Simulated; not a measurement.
# InSe: response to strain, part 2 of 2

InSe is deformed so: zz strain of +3 %. What stress and forces result, by LAPW, PAW and all-electron datasets made for the crystal?

DFT PBE; a database cell (COD). «Crystal datasets» are all-electron PAW datasets made for this crystal.

### 5 All-electron PAW on datasets made for the crystal

A COD entry behind a cell of this session may itself be a prediction, so a difference from it is no test against experiment.

input.yaml reads:

```yaml
crystal:
  lattice:
    - [1.9999996503, 1.1547003365, 8.5661701]
    - [-1.9999996503, 1.1547003365, 8.5661701]
    - [0.0, -2.309400673, 8.5661701]
  atoms:
    - { symbol: In, position: [0.0, 0.0, 0.0] }
    - { symbol: In, position: [0.1122, 0.1122, 0.1122] }
    - { symbol: Se, position: [0.6155, 0.6155, 0.6155] }
    - { symbol: Se, position: [0.83, 0.83, 0.83] }
kpoints:
  mp_grid: { grid: [7, 7, 7] }
scf:
  occupations: { method: fermi_dirac, width: 0.01 }
hamiltonian:
  xc: pbe
  pseudopotentials: { kind: all_electron, datasets: crystal }
output:
  forces: true
  stress: true
  eigenvalues: true
  efg: { contact_densities: true }
```

Run with:

```bash
$ dft run input.yaml --threads 1 --pin off --max-ram 4096MiB --backend cpu --events-out ev --progress --plain --runs-dir out
```

The program printed:

```text
basis.fft_grid_basis auto: the FFT boxes are laid along the combinations [[1, 0, -1], [0, 1, -1], [0, 0, 1]] of the cell's own vectors, 4.000, 4.000 and 8.872 Å long. The dense box has 24×24×45 points. Along the cell's own vectors, as sized, it would have 45×45×45, 3.52 times as many. Of the 6 symmetry operations that the crystal satisfies within crystal.symmetry.tolerance (time reversal apart; of a slab, those that keep its plane) the dense box along the cell's own vectors carries 6, and the one as laid loses 4 of those. basis.fft_grid_basis: typed keeps the cell's own vectors: state it where this run's energies or levels are differenced outside the engine with another run's, or held beside a run that keeps those vectors.
hamiltonian.pseudopotentials.datasets: crystal makes datasets for this crystal and solves the spheres of its atoms anew in each pass: cutoff 240.0 eV, the density's 960.0 eV; for an error of 0.50 meV an atom under PBE, 2.0 meV for the cell; an energy difference from a run of another recipe may be off by several times the error for the cell, under r2SCAN by more, where some 0.1 meV an atom stays at smaller errors; Se in spheres of 1.281 Å, 6 of its electrons in bands, 10 on its site; In in spheres of 1.376 Å, 13 of its electrons in bands, 8 on its site; only band paths and densities of states list, in semicore columns, the levels of the semicore shells that are solved separately: 3d of Se, 4s of In, 4p of In
In: output.efg is read without spin–orbit coupling, which moves field gradients at and beside such atoms by some per cent and up to a factor of two; PAW files take it under magnetization.noncollinear and magnetization.spin_orbit
Engine: dft
Pseudopotentials: kind: all_electron
Pseudopotential: In, paw, valence charge 21, recommended cutoff 240 eV (normal), Koelling and Harmon's equation, gaussian nucleus
Pseudopotential: Se, paw, valence charge 16, recommended cutoff 240 eV (normal), Koelling and Harmon's equation, gaussian nucleus
Functional definition: PBE
  parameter kappa = 0.804
  parameter beta = 0.06672455060314922
  exchange = pbe_x(kappa = kappa, mu = beta*pi^2/3)
  correlation = pbe_c(beta = beta)
Crystal: 4 atoms, lattice volume = 118.696 Å³
Basis set: ecut = 240 eV, 969 PW (Γ), FFT grids on a1−a3, a2−a3, a3, exchange–correlation on 48×48×90 points (8 copies of the dense FFT grid, shifted against one another)
Bands: 23, of which v1, the nominal top of the filled ones, is band 19 counted from 1 (18 counted from 0)
Symmetry: 6 space group operations
Space group: R3m (ITA 160), of the structure as read, at distance tolerance 4.9e-5 Å
k-points: 44 of 343 (time reversal used)
Non-local potential: In, projectors of the file, l = 0: 1, l = 1: 1, l = 2: 2
Non-local potential: Se, projectors of the file, l = 0: 1, l = 1: 1
PAW form: soft (Blöchl's): semilocal exchange-correlation on the pseudo side does not see the compensation charge
PAW one-centre angular grid: In, 590 points (default); XC on its mesh's 1869 points in the sphere
PAW one-centre angular grid: Se, 110 points (default); XC on its mesh's 1879 points in the sphere
Initial density: superposition of atomic densities (neutral atoms: chi_scale 0, normalization atom)
Initial wavefunctions: pseudopotential atomic-orbital guess
Functional: x = pbe(κ = 0.804, μ = 0.2195149727645171), c = pbe(β = 0.06672455060314922)
iter 1 solved again at ethr=5.18e-3 eV; its pass at ethr=1.00e-1 eV (dr2=1.97e0 eV) is discarded
SCF iter   1: F=—  HF=-452345.703503 eV  |F-HF|=—  |Δ(HF+E_count)|=         —  Δρ=2.77e-2  dr2=1.97e0  ethr=5.18e-3  ⟨swp⟩=3.6  Hψ=5044  notcnv=0
preconditioner: auto → Resta (q_TF=auto, 2.257 Å⁻¹)  ε∞=3.7  [insulator: Δε(μ)=0.871 eV  Ē_g=12.791 eV  σ=0.010 eV  W_gap=1.00  n_scr=30 (ndim 8)  ℏωp=21.0 eV  f_vac=0.005  D(μ)=0.00/eV (n_scr^D=0)  ε∞_Penn≈3.7]
SCF iter   2: F=—  HF=-452345.319715 eV  |F-HF|=—  |Δ(HF+E_count)|=   3.84e-1  Δρ=1.33e-2  dr2=2.52e-1  ethr=5.18e-3  ⟨swp⟩=3.1  Hψ=2367  notcnv=0  defer=2
SCF iter   3: F=—  HF=-452345.296698 eV  |F-HF|=—  |Δ(HF+E_count)|=   2.30e-2  Δρ=5.53e-3  dr2=4.13e-2  ethr=6.62e-4  ⟨swp⟩=3.0  Hψ=2443  notcnv=0  defer=7
iter 4 solved again at ethr=6.87e-6 eV; its pass at ethr=1.09e-4 eV (dr2=2.61e-3 eV) is discarded
SCF iter   4: F=—  HF=-452345.302039 eV  |F-HF|=—  |Δ(HF+E_count)|=   5.34e-3  Δρ=1.36e-3  dr2=2.65e-3  ethr=6.87e-6  ⟨swp⟩=3.0  Hψ=4709  notcnv=0  defer=20
SCF iter   5: F=—  HF=-452345.302958 eV  |F-HF|=—  |Δ(HF+E_count)|=   9.19e-4  Δρ=5.69e-4  dr2=5.22e-4  ethr=6.87e-6  ⟨swp⟩=3.4  Hψ=2193  notcnv=0  defer=16
SCF iter   6: F=—  HF=-452345.303542 eV  |F-HF|=—  |Δ(HF+E_count)|=   5.84e-4  Δρ=2.15e-4  dr2=8.58e-5  ethr=1.37e-6  ⟨swp⟩=3.2  Hψ=3014  notcnv=0  defer=11
SCF iter   7: F=—  HF=-452345.303562 eV  |F-HF|=—  |Δ(HF+E_count)|=   2.00e-5  Δρ=7.38e-5  dr2=7.42e-6  ethr=2.26e-7  ⟨swp⟩=3.1  Hψ=2735  notcnv=0  defer=5
SCF iter   8: F=—  HF=-452345.303563 eV  |F-HF|=—  |Δ(HF+E_count)|=   9.69e-7  Δρ=2.81e-5  dr2=1.84e-6  ethr=1.95e-8  ⟨swp⟩=3.0  Hψ=2580  notcnv=0  defer=2
SCF iter   9: F=—  HF=-452345.303567 eV  |F-HF|=—  |Δ(HF+E_count)|=   3.52e-6  Δρ=1.06e-5  dr2=1.92e-7  ethr=4.84e-9  ⟨swp⟩=3.1  Hψ=2456  notcnv=0  defer=1
SCF iter  10: F=-452345.303567 eV  HF=-452345.303567 eV  |F-HF|=1.31e-8  |Δ(HF+E_count)|=   2.66e-7  Δρ=2.36e-6  dr2=9.11e-9  ethr=5.04e-10  ⟨swp⟩=3.0  Hψ=2146  notcnv=0  defer=1
SCF 1 converged in 10 iterations: F = -452345.303566 eV  dr2 = 9.11e-9
  Residual-converged pass: ⟨swp⟩=3.5  Hψ=2567  notcnv=0  max |occ|·‖R‖ = 6.6e-6 eV (tolerance 6.7e-6 eV)  dr2=9.28e-9  dr2_onsite=2.85e-9  max |Δocc| = 2.4e-22
SCF converged after 10 iterations
Free energy (F): -452345.303566 eV
Harris-Foulkes:  -452345.303566 eV  (|F-HF|=1.31e-8)
Internal energy: -452345.303566 eV  (E = F + TS)
E sigma→0 (E₀):  -452345.303566 eV
Past the cutoff: the bands carry plane waves up to 1.75 times it, of which those up to 1.5 times it add -0.000334 eV an atom, each by itself; the spheres take 0.000433 eV an atom off the energy for waves past 1.75 times it
By the cutoff:   a pressure is off by up to 0.007 GPa (1.2 times the spheres' own share and the shells' term, over an atom's volume, and 0.004 GPa: a bound that held against runs at twice the plane waves)
Past the cutoffs: a stress includes 0.0027 GPa for waves and charges beyond them, in addition to the slope of what the spheres take
In the spheres:  the bands' charges fall short by 1.8e-6 e at most (sound up to 1e-3), those of shells solved beside the bands by 4.0e-8 e (sound up to 5e-4)
Fermi energy:    8.955102 eV
--- Per-component energies (eV) ---
  The terms above E_closure are by the made datasets' own strengths, without shells solved beside the bands.
--- Forces (eV/Å), atoms counted from 1 ---
  atom   1  In    -0.00000000     0.00000000     0.32135122
  atom   2  In     0.00000000    -0.00000000    -0.31829011
  atom   3  Se     0.00000000     0.00000000     0.06159715
  atom   4  Se     0.00000000    -0.00000000    -0.06465820
  max |Σ_I F_I| component: 5.88e-8 eV/Å
--- Stress (GPa, compression-positive) ---
        2.189777       0.000000       0.000000
        0.000000       2.189777       0.000000
        0.000000       0.000000      -0.211661
  P = ⅓ Tr σ = 1.3893 GPa (13.893 kbar)
  It holds what live shells' own plane waves past their cutoff add
--- PAW observables at the nuclei: V_zz in 10²¹ V/m², potentials from the cell's mean, atoms counted from 1 ---
  atom   1  In V_zz =    -9.576109   η = 0.0000   by run symmetry: allowed
            electrostatic potential = -7935.653889 V   contact ρ = 1132959.917517 e/Å³
  atom   2  In V_zz =    -9.591333   η = 0.0000   by run symmetry: allowed
            electrostatic potential = -7935.653896 V   contact ρ = 1132959.873224 e/Å³
  atom   3  Se V_zz =    -4.282380   η = 0.0000   by run symmetry: allowed
            electrostatic potential = -4709.711586 V   contact ρ = 262958.273603 e/Å³
  atom   4  Se V_zz =    -4.577788   η = 0.0000   by run symmetry: allowed
            electrostatic potential = -4709.709995 V   contact ρ = 262958.124366 e/Å³
--- Band table (eV; the first three rows and the last of 44) ---
  k-point 0: bands = ["-5.9169", "-5.7789", "-5.7789", "-5.7202", "-5.7202", "-5.6934", "-5.6934", "-5.5514", "-5.5514", "-5.5332", "-4.6773", "-4.2983", "2.5380", "5.2282", "7.2135", "7.5652", "7.5652", "7.6808", "7.6808", "10.5406"]
  k-point 1: bands = ["-5.9275", "-5.8383", "-5.7921", "-5.7738", "-5.7062", "-5.6985", "-5.6854", "-5.5836", "-5.5529", "-5.4841", "-4.4611", "-4.1135", "2.6862", "4.9253", "6.4156", "7.0829", "7.3230", "7.4761", "7.6489", "10.8347"]
  k-point 2: bands = ["-6.0119", "-5.9159", "-5.8640", "-5.7688", "-5.7096", "-5.6752", "-5.6606", "-5.6026", "-5.5555", "-5.4379", "-3.9719", "-3.6940", "2.8901", "4.0940", "5.1923", "6.7149", "6.8821", "7.0457", "7.7011", "10.5880"]
  k-point 43: bands = ["-5.9253", "-5.8320", "-5.8011", "-5.7740", "-5.7061", "-5.6985", "-5.6854", "-5.5865", "-5.5528", "-5.4840", "-4.3680", "-4.2152", "2.9455", "4.4557", "6.5033", "6.6992", "7.2614", "7.5457", "8.5604", "10.2033"]
```

Run time: 30 s. Hardware: 1 thread of Arm Neoverse V1, shared host; peak memory 0.78 GiB.

Read from it: pressure 1.39 GPa; gap on the k mesh 0.78 eV (an odd mesh misses the zone boundary); largest force 0.321 eV/Å; Vzz In1 -9.58 (η = 0.00), In2 -9.59 (η = 0.00), Se3 -4.28 (η = 0.00), Se4 -4.58 (η = 0.00) (10²¹ V/m²).

### 6 Side by side

Stress (GPa, compression positive):

```
          method    xx    yy     zz    yz    xz    xy
            LAPW  2.19  2.19  -0.21  0.00  0.00  0.00
             PAW  2.18  2.18  -0.22  0.00  0.00  0.00
crystal datasets  2.19  2.19  -0.21  0.00  0.00  0.00
```

Forces (eV/Å):

```csv
atom,LAPW x,LAPW y,LAPW z,PAW x,PAW y,PAW z,crystal datasets x,crystal datasets y,crystal datasets z
In1,0.000,0.000,0.321,0.000,0.000,0.321,0.000,0.000,0.321
In2,0.000,0.000,-0.318,0.000,0.000,-0.318,0.000,0.000,-0.318
Se3,0.000,0.000,0.062,0.000,0.000,0.063,0.000,0.000,0.062
Se4,0.000,0.000,-0.065,0.000,0.000,-0.066,0.000,0.000,-0.065
```

| method | pressure (GPa) | gap on the k mesh (eV) | largest force (eV/Å) | Vzz In1 (10²¹ V/m²) | Vzz In2 (10²¹ V/m²) | Vzz Se3 (10²¹ V/m²) | SCF cycles, all passes |
| --- | --- | --- | --- | --- | --- | --- | --- |
| LAPW | 1.39 | 0.78 | 0.321 | – | – | – | 10 |
| PAW | 1.38 | 0.78 | 0.321 | -9.55 | -9.56 | -4.22 | 7 |
| crystal datasets | 1.39 | 0.78 | 0.321 | -9.58 | -9.59 | -4.28 | 10 |

### 7 What came out

This closing draws on all 2 parts.

```
                                 quantity                                           value
                                 pressure  LAPW 1.39, PAW 1.38, crystal datasets 1.39 GPa
largest shear or deviatoric stress (LAPW)                                        1.60 GPa
```

What this shows: The largest part of the stress beyond the pressure is 1.60 GPa in size, in the zz component; the atoms are carried along and not relaxed. No run of the undeformed cell stands beside it, so the pressure holds what the given cell had before the change. PAW: stress within 0.01 GPa of LAPW, forces within 1 meV/Å. Crystal datasets: stress within 0.01 GPa of LAPW, forces within 1 meV/Å.
